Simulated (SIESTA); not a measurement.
**MoPd under changes of volume**

One of the cells (15.434 Å³/atom); the others are scaled copies at fixed shape and fractional positions:

```xyz
2
Lattice="2.7939 0.0000 0.0000 -1.3969 2.4196 0.0000 0.0000 0.0000 4.5664" Properties=species:S:1:pos:R:3 pbc="T T T"
Pd    0.0000    1.6131    0.0000
Mo    1.3969    0.8065    2.2832
```

The cell comes from a database or a generator and needn't be the stable form of this composition.

- Program: SIESTA 5.4.2
- Functional: LDA
- Potentials or basis: PseudoDojo 0.4 standard (LDA files)
- Basis: DZP (energy shift 0.003 Ry; two zetas on semicore shells)
- Grid cutoff: 800 Ry
- Energy shift: 0.003 Ry
- k mesh: 11 × 11 × 6
- Occupations: fermi-dirac, width 0.05 eV
- Spin: no spin polarisation

| volume (Å³/atom) | energy over the lowest point (meV/atom) | pressure (GPa) |
| --- | --- | --- |
| 14.508 | 0.00 | 0.8 |
| 14.817 | 4.20 | -4.9 |
| 15.126 | ? | ? |
| 15.434 | 41.45 | -14.0 |
| 15.743 | 72.19 | -17.7 |
| 16.052 | 109.78 | -21.0 |
| 16.361 | 153.25 | -23.9 |

What does the run at 15.126 Å³/atom give?

Energy over the lowest point 18.45 meV/atom; pressure -9.7 GPa.

Worked out: A Birch-Murnaghan fit of order 3 (a polynomial in V^(-2/3)) to the other rows has its minimum at 14.54 Å³/atom with B0 = V·E''(V) = 275 GPa and B' = 5.1 at fixed shape and positions, which overstates the stiffness. It gives 18.46 meV/atom at 15.126 Å³/atom, against the run's 18.45, and -dE/dV = -9.8 GPa, against -9.7.

Energies are extrapolated to zero smearing.

Caveats: the basis of atomic orbitals isn't converged, which shifts pressures, moduli and gaps.

Timing: 7 timed runs behind this (LDA single point; inputs of 2 atoms) needed 1.7 to 2 min of wall time each (median 1.7 min), on one thread of Arm Neoverse V1. Launch command of the longest: `siesta < MoPd.fdf > MoPd.out 2>&1`. The hosts were shared with other jobs.
